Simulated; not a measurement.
**Si₄H₈: one molecule under many settings**

How do the results and run time of Si₄H₈ respond when the settings are drawn wide?

Method: the settings change from run to run; program: unnamed code, Gaussian basis.

### 1 The geometry

An earlier PBE0-D4 in a triple-zeta def2 set relaxation fixed the geometry.

SMILES `[SiH2]1[SiH2][SiH2][SiH2]1`, 12 atoms, charge 0, spin multiplicity 1.

Atoms are counted from 1 here; the program's logs count them from 0.

Bond lengths: Si1–Si2 2.364 Å, Si1–Si4 2.364 Å, Si1–H5 1.490 Å, Si1–H6 1.490 Å, Si2–Si3 2.364 Å, Si2–H7 1.489 Å, Si2–H8 1.490 Å, Si3–Si4 2.364 Å, Si3–H9 1.490 Å, Si3–H10 1.490 Å, Si4–H11 1.490 Å, Si4–H12 1.489 Å. Angles: Si2–Si1–Si4 90.0°, Si2–Si1–H5 114.3°, Si2–Si1–H6 114.4°, Si4–Si1–H5 114.3°, Si4–Si1–H6 114.4°, H5–Si1–H6 108.6°, Si1–Si2–Si3 90.0°, Si1–Si2–H7 114.3°, Si1–Si2–H8 114.4°, Si3–Si2–H7 114.3°, Si3–Si2–H8 114.4°, H7–Si2–H8 108.7°, Si2–Si3–Si4 90.0°, Si2–Si3–H9 114.4°, Si2–Si3–H10 114.4°, Si4–Si3–H9 114.4°, Si4–Si3–H10 114.3°, H9–Si3–H10 108.6° and more.

### 2 r2SCAN50/aug-pcseg-2

This run has a point charge of 1.00 e beside it, D3(BJ) with three-body dispersion.

The input, in.yaml:

```yaml
crystal:
  periodic: [false, false, false]
  atoms:
    - {symbol: Si, position_ang: [-0.258230, -1.504336, 0.682691]}
    - {symbol: Si, position_ang: [1.219633, -0.639451, -0.947730]}
    - {symbol: Si, position_ang: [0.260454, 1.505056, -0.680315]}
    - {symbol: Si, position_ang: [-1.221341, 0.638909, 0.945869]}
    - {symbol: H, position_ang: [0.414895, -2.028118, 1.903846]}
    - {symbol: H, position_ang: [-1.197007, -2.542844, 0.173858]}
    - {symbol: H, position_ang: [1.044683, -1.224283, -2.306394]}
    - {symbol: H, position_ang: [2.659851, -0.719872, -0.576251]}
    - {symbol: H, position_ang: [1.201176, 2.539146, -0.166184]}
    - {symbol: H, position_ang: [-0.409133, 2.035056, -1.900774]}
    - {symbol: H, position_ang: [-1.055355, 1.225281, 2.305017]}
    - {symbol: H, position_ang: [-2.659645, 0.715467, 0.566357]}
basis:
  gaussian: {orbitals: aug-pcseg-2, point_charges: [{charge: 1.00, position_ang: [5.733, 0.073, -0.149]}]}
hamiltonian: {xc: {name: r2SCAN50}, dispersion: d3bjatm}
output: {forces: true}
```

The run is started by

```sh
$ dft run in.yaml --threads 4 --pin off --events-out ev --progress --plain --max-ram 10444MiB
```

Output:

```text
Functional definition: r2SCAN50
  name "r2SCAN50"
  cite "Bursch, Neugebauer, Ehlert & Grimme, J. Chem. Phys. 156, 134105 (2022) doi:10.1063/5.0086040"
  cite "Furness, Kaplan, Ning, Perdew & Sun, J. Phys. Chem. Lett. 11, 8208 (2020) doi:10.1021/acs.jpclett.0c02405"
  cite "Furness, Kaplan, Ning, Perdew & Sun, J. Phys. Chem. Lett. 11, 9248 (2020) doi:10.1021/acs.jpclett.0c03077"
  parent r2scan
  parameter a = 0.5
  parameter k0 = 0.174
  parameter k1 = 0.065
  parameter a1 = 4.9479
  exchange = (1 - a)*r2scan_x(k0 = k0, k1 = k1, a1 = a1) + a*exact_x
  correlation = r2scan_c
1944 factors; their error is unknown
mean field evaluation 1: about -31637.0467 eV, gradient 1.4e1 eV
mean field evaluation 2: about -31637.6601 eV, gradient 9.3e0 eV
mean field evaluation 4: about -31637.9432 eV, gradient 3.1e-1 eV
mean field evaluation 8: about -31638.2899 eV, gradient 2.6e-1 eV
mean field evaluation 16: about -31638.2900 eV, gradient 3.2e-5 eV
mean field -31638.28996376 eV, -1162.6857109651 hartree, gradient 3.2e-5 eV, S^2 0.000000; 0 other end points of the search recorded, 0 dependent functions left out
the calculation of the forces begins
reference -31638.28998207 eV, -1162.6857116380 hartree; 32, 32 occupied and 352, 352 virtual orbitals, 1944 factors
Total energy: -31638.43654174 eV, -1162.6910976064 hartree
Atom 0 at    -0.258230    -1.504336     0.682691 Å, force    -0.143499    -0.227499     0.228937 eV/Å
Atom 1 at     1.219633    -0.639451    -0.947730 Å, force    -0.445063    -0.032998    -0.204938 eV/Å
Atom 2 at     0.260454     1.505056    -0.680315 Å, force    -0.113044     0.279453    -0.054704 eV/Å
Atom 3 at    -1.221341     0.638909     0.945869 Å, force    -0.216326     0.079297     0.128890 eV/Å
Atom 4 at     0.414895    -2.028118     1.903846 Å, force    -0.048718     0.104191    -0.212883 eV/Å
Atom 5 at    -1.197007    -2.542844     0.173858 Å, force     0.235755     0.190639     0.022823 eV/Å
Atom 6 at     1.044683    -1.224283    -2.306394 Å, force     0.189376     0.093810     0.225000 eV/Å
Atom 7 at     2.659851    -0.719872    -0.576251 Å, force     0.313776     0.007862     0.020500 eV/Å
Atom 8 at     1.201176     2.539146    -0.166184 Å, force    -0.069912    -0.165721    -0.068064 eV/Å
Atom 9 at    -0.409133     2.035056    -1.900774 Å, force     0.184809    -0.134033     0.185153 eV/Å
Atom 10 at    -1.055355     1.225281     2.305017 Å, force     0.043573    -0.114125    -0.247907 eV/Å
Atom 11 at    -2.659645     0.715467     0.566357 Å, force     0.298749    -0.028801     0.020928 eV/Å
Dipole moment:    -0.603149     0.010029     0.062808 e Å
```

It took 16 s on 4 threads of AMD EPYC 7B13, shared host; peak memory 2 GiB.

Largest force 0.491 eV/Å, dipole 2.91 D.

### 3 B2PLYP/cc-pVDZ

This run has charge -1, multiplicity 2, high accuracy.

Edit in.yaml of step 2 so:

```diff
@@ -16,4 +16,7 @@
 basis:
-  gaussian: {orbitals: aug-pcseg-2, point_charges: [{charge: 1.00, position_ang: [5.733, 0.073, -0.149]}]}
-hamiltonian: {xc: {name: r2SCAN50}, dispersion: d3bjatm}
+  gaussian: {orbitals: cc-pVDZ}
+total_charge: -1
+magnetization: {spin_polarized: true, initial_magnetization: 1}
+hamiltonian: {xc: {name: B2PLYP}}
+accuracy: high
 output: {forces: true}
```

Launched as before.

Output:

```text
Functional definition: B2PLYP
  name "B2PLYP"
  cite "Grimme, J. Chem. Phys. 124, 034108 (2006) doi:10.1063/1.2148954"
  cite "Becke, Phys. Rev. A 38, 3098 (1988) doi:10.1103/PhysRevA.38.3098"
  cite "Lee, Yang & Parr, Phys. Rev. B 37, 785 (1988) doi:10.1103/PhysRevB.37.785"
  parameter a = 0.53
  parameter c = 0.27
  exchange = (1 - a)*b88_x + a*exact_x
  correlation = (1 - c)*lyp_c + c*(mp2_os + mp2_ss)
2658 factors; integrals over basis functions are off by at most 3.5e-9 eV
mean field evaluation 1: about -31620.7012 eV, gradient 7.2e0 eV
mean field evaluation 2: about -31620.7110 eV, gradient 7.2e0 eV
mean field evaluation 4: about -31621.2328 eV, gradient 1.3e0 eV
mean field evaluation 8: about -31621.2474 eV, gradient 7.2e-3 eV
mean field evaluation 16: about -31621.2474 eV, gradient 2.0e-5 eV
mean field -31621.24743003 eV, -1162.0594094022 hartree, gradient 5.5e-8 eV, S^2 0.753422; 2 other end points of the search recorded, 0 dependent functions left out
20 core orbitals not correlated: weight in the atoms' cores, before any rotation towards them, 1.000 or more for the frozen orbitals, at most 0.000 for the correlated occupied ones
reference -31621.24746506 eV, -1162.0594106897 hartree; 13, 12 occupied and 79, 80 virtual orbitals, 2658 factors
second order -14.48927522 eV of doubles, -0.00000000 eV of singles
the calculation of the forces begins
mean field evaluation 32: about -31621.2361 eV, gradient 6.2e-2 eV
Total energy: -31625.15956937 eV, -1162.2031778713 hartree
Atom 0 at    -0.258230    -1.504336     0.682691 Å, force     0.268313     1.556154    -0.704683 eV/Å
Atom 1 at     1.219633    -0.639451    -0.947730 Å, force    -1.260641     0.661388     0.980463 eV/Å
Atom 2 at     0.260454     1.505056    -0.680315 Å, force    -0.269783    -1.556706     0.703118 eV/Å
Atom 3 at    -1.221341     0.638909     0.945869 Å, force     1.262672    -0.660671    -0.978267 eV/Å
Atom 4 at     0.414895    -2.028118     1.903846 Å, force     0.017574    -0.607654     0.433033 eV/Å
Atom 5 at    -1.197007    -2.542844     0.173858 Å, force    -0.239456    -0.687569     0.155275 eV/Å
Atom 6 at     1.044683    -1.224283    -2.306394 Å, force     0.396439    -0.316416    -0.547067 eV/Å
Atom 7 at     2.659851    -0.719872    -0.576251 Å, force     0.654662    -0.235136    -0.270855 eV/Å
Atom 8 at     1.201176     2.539146    -0.166184 Å, force     0.240455     0.687401    -0.153742 eV/Å
Atom 9 at    -0.409133     2.035056    -1.900774 Å, force    -0.016182     0.608456    -0.432052 eV/Å
Atom 10 at    -1.055355     1.225281     2.305017 Å, force    -0.397984     0.316188     0.545565 eV/Å
Atom 11 at    -2.659645     0.715467     0.566357 Å, force    -0.656068     0.234565     0.269210 eV/Å
Dipole moment:     0.000059     0.000017     0.000066 e Å
```

Run time: 23 s. Hardware: 4 threads of AMD EPYC 7B13, shared host; peak memory 0.99 GiB.

Largest force 1.729 eV/Å, ⟨S²⟩ 0.753.

### 4 wB97X/STO-3G

Options: a point charge of 2.00 e beside it.

Edit in.yaml of step 3 so:

```diff
@@ -16,7 +16,3 @@
 basis:
-  gaussian: {orbitals: cc-pVDZ}
-total_charge: -1
-magnetization: {spin_polarized: true, initial_magnetization: 1}
-hamiltonian: {xc: {name: B2PLYP}}
-accuracy: high
-output: {forces: true}
+  gaussian: {orbitals: STO-3G, point_charges: [{charge: 2.00, position_ang: [7.152, -0.361, 0.284]}]}
+hamiltonian: {xc: {name: wB97X}}
```

Launched as before.

Output:

```text
Functional definition: wB97X
  name "wB97X"
  cite "Chai & Head-Gordon, J. Chem. Phys. 128, 084106 (2008) doi:10.1063/1.2834918"
  cite "Becke, J. Chem. Phys. 107, 8554 (1997) doi:10.1063/1.475007"
  parameter omega = 0.3/bohr
  parameter cx = 0.157706
  parameter cx1 = 0.726479
  parameter cx2 = 1.04760
  parameter cx3 = -5.70635
  parameter cx4 = 13.2794
  parameter css1 = -4.33879
  parameter css2 = 18.2308
  parameter css3 = -31.7430
  parameter css4 = 17.2901
  parameter cos1 = 2.37031
  parameter cos2 = -11.3995
  parameter cos3 = 6.58405
  parameter cos4 = -3.78132
  # The coefficients of nought are those of the uniform gas.
  exchange = spin_sum(e_x_unif_sr(omega)*poly(b97_u_x, 1 - cx, cx1, cx2, cx3, cx4)) + cx*exact_x_sr(omega)
      + exact_x_lr(omega)
  correlation = spin_sum(e_c_pw_same_spin*poly(b97_u_same, 1, css1, css2, css3, css4))
      + integral(e_c_pw_opposite_spin*poly(b97_u_opposite, 1, cos1, cos2, cos3, cos4))
492 factors; integrals over basis functions are off by at most 3.3e-5 eV
247 factors; integrals over basis functions are off by at most 2.0e-6 eV
mean field evaluation 1: about -31274.3556 eV, gradient 1.5e1 eV
mean field evaluation 2: about -31275.3428 eV, gradient 5.1e0 eV
mean field evaluation 4: about -31275.4450 eV, gradient 4.6e-2 eV
mean field evaluation 8: about -31275.3944 eV, gradient 5.5e-4 eV
mean field -31275.39443934 eV, -1149.3495464219 hartree, gradient 1.8e-5 eV, S^2 0.000000; 0 other end points of the search recorded, 0 dependent functions left out
reference -31275.39441321 eV, -1149.3495454618 hartree; 32, 32 occupied and 12, 12 virtual orbitals, 492 factors
Total energy: -31275.39441321 eV, -1149.3495454618 hartree
```

It took 1.1 s on 4 threads of AMD EPYC 7B13, shared host.

### 5 LC-wPBE/cc-pVTZ-DK

Set apart from the defaults: coordinates scaled by 1.25.

The input, in.yaml:

```yaml
crystal:
  periodic: [false, false, false]
  atoms:
    - {symbol: Si, position_ang: [-0.322787, -1.880420, 0.853364]}
    - {symbol: Si, position_ang: [1.524542, -0.799313, -1.184663]}
    - {symbol: Si, position_ang: [0.325567, 1.881319, -0.850394]}
    - {symbol: Si, position_ang: [-1.526676, 0.798636, 1.182336]}
    - {symbol: H, position_ang: [0.518618, -2.535147, 2.379807]}
    - {symbol: H, position_ang: [-1.496259, -3.178555, 0.217322]}
    - {symbol: H, position_ang: [1.305853, -1.530354, -2.882993]}
    - {symbol: H, position_ang: [3.324813, -0.899840, -0.720313]}
    - {symbol: H, position_ang: [1.501470, 3.173932, -0.207729]}
    - {symbol: H, position_ang: [-0.511416, 2.543819, -2.375967]}
    - {symbol: H, position_ang: [-1.319193, 1.531601, 2.881271]}
    - {symbol: H, position_ang: [-3.324557, 0.894334, 0.707946]}
basis:
  gaussian: {orbitals: cc-pVTZ-DK}
hamiltonian: {xc: {name: LC-wPBE}}
```

Same command.

Output:

```text
Functional definition: LC-wPBE
  name "LC-wPBE"
  cite "Vydrov & Scuseria, J. Chem. Phys. 125, 234109 (2006) doi:10.1063/1.2409292"
  cite "Heyd & Scuseria, J. Chem. Phys. 120, 7274 (2004) doi:10.1063/1.1668634"
  cite "Ernzerhof & Perdew, J. Chem. Phys. 109, 3313 (1998) doi:10.1063/1.476928"
  cite "Perdew, Burke & Ernzerhof, Phys. Rev. Lett. 77, 3865 (1996) doi:10.1103/PhysRevLett.77.3865"
  parent pbe
  parameter omega = 0.4/bohr
  exchange = pbe_x_sr(omega) + exact_x_lr(omega)
  correlation = pbe_c
1556 factors; their error is unknown
574 factors; integrals over basis functions are off by at most 3.6e-5 eV
mean field evaluation 1: about -31686.0275 eV, gradient 1.4e1 eV
mean field evaluation 2: about -31687.1025 eV, gradient 6.7e0 eV
mean field evaluation 4: about -31687.3161 eV, gradient 3.1e-1 eV
mean field evaluation 8: about -31687.3205 eV, gradient 3.3e-2 eV
mean field evaluation 16: about -31687.2185 eV, gradient 9.8e-6 eV
mean field -31687.21853386 eV, -1164.4838027513 hartree, gradient 9.9e-6 eV, S^2 0.000000; 0 other end points of the search recorded, 0 dependent functions left out
reference -31687.21853387 eV, -1164.4838027517 hartree; 32, 32 occupied and 216, 216 virtual orbitals, 1556 factors
Total energy: -31687.21853387 eV, -1164.4838027517 hartree
Relativity: scalar
```

It took 2.6 s on 4 threads of AMD EPYC 7B13, shared host.

### 6 revPBE0/def2-SVPD

This run has atoms shaken by 0.15 Å, D3(BJ) with three-body dispersion, the search for lower states set to full.

The input, in.yaml:

```yaml
crystal:
  periodic: [false, false, false]
  atoms:
    - {symbol: Si, position_ang: [-0.324957, -1.564087, 0.785286]}
    - {symbol: Si, position_ang: [1.287084, -0.742075, -0.893951]}
    - {symbol: Si, position_ang: [0.188597, 1.391118, -0.598069]}
    - {symbol: Si, position_ang: [-1.096781, 0.536172, 1.148301]}
    - {symbol: H, position_ang: [0.494194, -2.004261, 1.913601]}
    - {symbol: H, position_ang: [-1.291460, -2.457544, 0.715801]}
    - {symbol: H, position_ang: [0.943353, -1.534383, -2.360137]}
    - {symbol: H, position_ang: [2.912740, -0.344030, -0.302739]}
    - {symbol: H, position_ang: [1.393414, 2.478386, -0.241288]}
    - {symbol: H, position_ang: [-0.346369, 2.281930, -1.868098]}
    - {symbol: H, position_ang: [-1.074845, 1.305976, 2.238172]}
    - {symbol: H, position_ang: [-2.523870, 0.956876, 0.692105]}
basis:
  gaussian: {orbitals: def2-SVPD}
hamiltonian: {xc: {name: revPBE0}, dispersion: d3bjatm}
scf: {lower_state_search: full}
```

Launched as before.

Output:

```text
Functional definition: revPBE0
  name "revPBE0"
  cite "Zhang & Yang, Phys. Rev. Lett. 80, 890 (1998) doi:10.1103/PhysRevLett.80.890"
  cite "Adamo & Barone, J. Chem. Phys. 110, 6158 (1999) doi:10.1063/1.478522"
  cite "Perdew, Burke & Ernzerhof, Phys. Rev. Lett. 77, 3865 (1996) doi:10.1103/PhysRevLett.77.3865"
  parameter a = 0.25
  parameter kappa = 1.245
  parameter beta = 0.06672455060314922
  exchange = (1 - a)*pbe_x(kappa = kappa, mu = beta*pi^2/3) + a*exact_x
  correlation = pbe_c(beta = beta)
1492 factors; their error is unknown
mean field evaluation 1: about -31621.5758 eV, gradient 1.1e1 eV
mean field evaluation 2: about -31621.9243 eV, gradient 6.4e0 eV
mean field evaluation 4: about -31622.1105 eV, gradient 3.0e-1 eV
mean field evaluation 8: about -31622.3695 eV, gradient 1.7e-1 eV
mean field evaluation 16: about -31621.8336 eV, gradient 1.1e1 eV
mean field -31622.36957220 eV, -1162.1006473664 hartree, gradient 5.5e-5 eV, S^2 0.000000; 0 other end points of the search recorded, 0 dependent functions left out
reference -31622.36962825 eV, -1162.1006494263 hartree; 32, 32 occupied and 128, 128 virtual orbitals, 1492 factors
Total energy: -31623.16225177 eV, -1162.1297778031 hartree
```

Run time: 1.8 s. Hardware: 4 threads of AMD EPYC 7B13, shared host.

### 7 r2SCAN50/def2-mTZVP

Set apart from the defaults: charge +1, multiplicity 2, density fitting with cc-pVTZ-jkfit, a point charge of -1.00 e beside it.

The input, in.yaml:

```yaml
crystal:
  periodic: [false, false, false]
  atoms:
    - {symbol: Si, position_ang: [-0.258230, -1.504336, 0.682691]}
    - {symbol: Si, position_ang: [1.219633, -0.639451, -0.947730]}
    - {symbol: Si, position_ang: [0.260454, 1.505056, -0.680315]}
    - {symbol: Si, position_ang: [-1.221341, 0.638909, 0.945869]}
    - {symbol: H, position_ang: [0.414895, -2.028118, 1.903846]}
    - {symbol: H, position_ang: [-1.197007, -2.542844, 0.173858]}
    - {symbol: H, position_ang: [1.044683, -1.224283, -2.306394]}
    - {symbol: H, position_ang: [2.659851, -0.719872, -0.576251]}
    - {symbol: H, position_ang: [1.201176, 2.539146, -0.166184]}
    - {symbol: H, position_ang: [-0.409133, 2.035056, -1.900774]}
    - {symbol: H, position_ang: [-1.055355, 1.225281, 2.305017]}
    - {symbol: H, position_ang: [-2.659645, 0.715467, 0.566357]}
basis:
  gaussian: {orbitals: def2-mTZVP, fitting: {mean_field: cc-pVTZ-jkfit}, point_charges: [{charge: -1.00, position_ang: [6.440, 0.217, 0.138]}]}
total_charge: 1
magnetization: {spin_polarized: true, initial_magnetization: 1}
hamiltonian: {xc: {name: r2SCAN50}}
output: {forces: true}
```

Same command.

Output:

```text
Functional definition: r2SCAN50
  name "r2SCAN50"
  cite "Bursch, Neugebauer, Ehlert & Grimme, J. Chem. Phys. 156, 134105 (2022) doi:10.1063/5.0086040"
  cite "Furness, Kaplan, Ning, Perdew & Sun, J. Phys. Chem. Lett. 11, 8208 (2020) doi:10.1021/acs.jpclett.0c02405"
  cite "Furness, Kaplan, Ning, Perdew & Sun, J. Phys. Chem. Lett. 11, 9248 (2020) doi:10.1021/acs.jpclett.0c03077"
  parent r2scan
  parameter a = 0.5
  parameter k0 = 0.174
  parameter k1 = 0.065
  parameter a1 = 4.9479
  exchange = (1 - a)*r2scan_x(k0 = k0, k1 = k1, a1 = a1) + a*exact_x
  correlation = r2scan_c
724 factors; integrals over basis functions are off by at most 1.8e-1 eV
mean field evaluation 1: about -31628.6750 eV, gradient 1.0e1 eV
mean field evaluation 2: about -31629.4063 eV, gradient 5.9e0 eV
mean field evaluation 4: about -31629.6790 eV, gradient 3.1e-1 eV
mean field evaluation 8: about -31629.6943 eV, gradient 1.7e-1 eV
mean field evaluation 16: about -31629.7060 eV, gradient 4.0e-2 eV
mean field evaluation 32: about -31629.7070 eV, gradient 1.2e-4 eV
mean field -31629.70698646 eV, -1162.3702923670 hartree, gradient 7.7e-7 eV, S^2 0.764840; 4 other end points of the search recorded, 0 dependent functions left out
the calculation of the forces begins
reference -31629.70699835 eV, -1162.3702928039 hartree; 32, 31 occupied and 80, 81 virtual orbitals, 724 factors
Total energy: -31629.70699835 eV, -1162.3702928039 hartree
Atom 0 at    -0.258230    -1.504336     0.682691 Å, force    -1.065784    -0.238790     1.125552 eV/Å
Atom 1 at     1.219633    -0.639451    -0.947730 Å, force     1.923011    -1.569020    -0.988574 eV/Å
Atom 2 at     0.260454     1.505056    -0.680315 Å, force    -0.892973     2.033821     0.392877 eV/Å
Atom 3 at    -1.221341     0.638909     0.945869 Å, force    -0.416153    -0.137223     0.473517 eV/Å
Atom 4 at     0.414895    -2.028118     1.903846 Å, force     0.126121     0.113517    -0.430927 eV/Å
Atom 5 at    -1.197007    -2.542844     0.173858 Å, force     0.353401     0.188808    -0.157586 eV/Å
Atom 6 at     1.044683    -1.224283    -2.306394 Å, force    -0.092581     0.282307     0.236859 eV/Å
Atom 7 at     2.659851    -0.719872    -0.576251 Å, force    -0.268794     0.208300    -0.052559 eV/Å
Atom 8 at     1.201176     2.539146    -0.166184 Å, force     0.064504    -0.453561    -0.224751 eV/Å
Atom 9 at    -0.409133     2.035056    -1.900774 Å, force     0.308525    -0.364869     0.047284 eV/Å
Atom 10 at    -1.055355     1.225281     2.305017 Å, force     0.049355    -0.057505    -0.333103 eV/Å
Atom 11 at    -2.659645     0.715467     0.566357 Å, force     0.315187     0.026061    -0.036957 eV/Å
Dipole moment:     0.519564    -0.012954    -0.194208 e Å
```

Wall time 14 s (4 threads of AMD EPYC 7B13, shared host).

Largest force 2.672 eV/Å, ⟨S²⟩ 0.765.

### 8 r2SCANh/def2-TZVPD

Set apart from the defaults: unrestricted orbitals, D4 dispersion.

Edit in.yaml of step 7 so:

```diff
@@ -16,6 +16,5 @@
 basis:
-  gaussian: {orbitals: def2-mTZVP, fitting: {mean_field: cc-pVTZ-jkfit}, point_charges: [{charge: -1.00, position_ang: [6.440, 0.217, 0.138]}]}
-total_charge: 1
-magnetization: {spin_polarized: true, initial_magnetization: 1}
-hamiltonian: {xc: {name: r2SCAN50}}
+  gaussian: {orbitals: def2-TZVPD}
+magnetization: {spin_polarized: true, initial_magnetization: 0}
+hamiltonian: {xc: {name: r2SCANh}, dispersion: d4}
 output: {forces: true}
```

Launched as before.

Output:

```text
Functional definition: r2SCANh
  name "r2SCANh"
  cite "Bursch, Neugebauer, Ehlert & Grimme, J. Chem. Phys. 156, 134105 (2022) doi:10.1063/5.0086040"
  cite "Furness, Kaplan, Ning, Perdew & Sun, J. Phys. Chem. Lett. 11, 8208 (2020) doi:10.1021/acs.jpclett.0c02405"
  cite "Furness, Kaplan, Ning, Perdew & Sun, J. Phys. Chem. Lett. 11, 9248 (2020) doi:10.1021/acs.jpclett.0c03077"
  parent r2scan
  parameter a = 0.1
  parameter k0 = 0.174
  parameter k1 = 0.065
  parameter a1 = 4.9479
  exchange = (1 - a)*r2scan_x(k0 = k0, k1 = k1, a1 = a1) + a*exact_x
  correlation = r2scan_c
1508 factors; their error is unknown
mean field evaluation 1: about -31637.3531 eV, gradient 1.1e1 eV
mean field evaluation 2: about -31637.8667 eV, gradient 7.9e0 eV
mean field evaluation 4: about -31638.2806 eV, gradient 3.6e-1 eV
mean field evaluation 8: about -31638.2642 eV, gradient 1.0e-1 eV
mean field -31638.26427081 eV, -1162.6847667666 hartree, gradient 2.8e-5 eV, S^2 0.000000; 0 other end points of the search recorded, 0 dependent functions left out
the calculation of the forces begins
reference -31638.26429370 eV, -1162.6847676077 hartree; 32, 32 occupied and 212, 212 virtual orbitals, 1508 factors
Total energy: -31638.35774505 eV, -1162.6882018816 hartree
Atom 0 at    -0.258230    -1.504336     0.682691 Å, force    -0.007272    -0.044869     0.020969 eV/Å
Atom 1 at     1.219633    -0.639451    -0.947730 Å, force     0.037011    -0.019595    -0.029151 eV/Å
Atom 2 at     0.260454     1.505056    -0.680315 Å, force     0.007615     0.044980    -0.020528 eV/Å
Atom 3 at    -1.221341     0.638909     0.945869 Å, force    -0.037779     0.019324     0.028334 eV/Å
Atom 4 at     0.414895    -2.028118     1.903846 Å, force    -0.023430     0.008653    -0.036106 eV/Å
Atom 5 at    -1.197007    -2.542844     0.173858 Å, force     0.029869     0.026159     0.020787 eV/Å
Atom 6 at     1.044683    -1.224283    -2.306394 Å, force     0.013057     0.015247     0.038782 eV/Å
Atom 7 at     2.659851    -0.719872    -0.576251 Å, force    -0.040551    -0.001105    -0.018257 eV/Å
Atom 8 at     1.201176     2.539146    -0.166184 Å, force    -0.029345    -0.025820    -0.020251 eV/Å
Atom 9 at    -0.409133     2.035056    -1.900774 Å, force     0.024105    -0.008805     0.036750 eV/Å
Atom 10 at    -1.055355     1.225281     2.305017 Å, force    -0.012773    -0.015473    -0.039687 eV/Å
Atom 11 at    -2.659645     0.715467     0.566357 Å, force     0.039493     0.001304     0.018359 eV/Å
Dipole moment:     0.000163     0.000056     0.000154 e Å
```

It took 11 s on 4 threads of AMD EPYC 7B13, shared host; peak memory 1.1 GiB.

Largest force 0.051 eV/Å, dipole 0.00 D, ⟨S²⟩ 0.000.

[end of part 1 of 2]
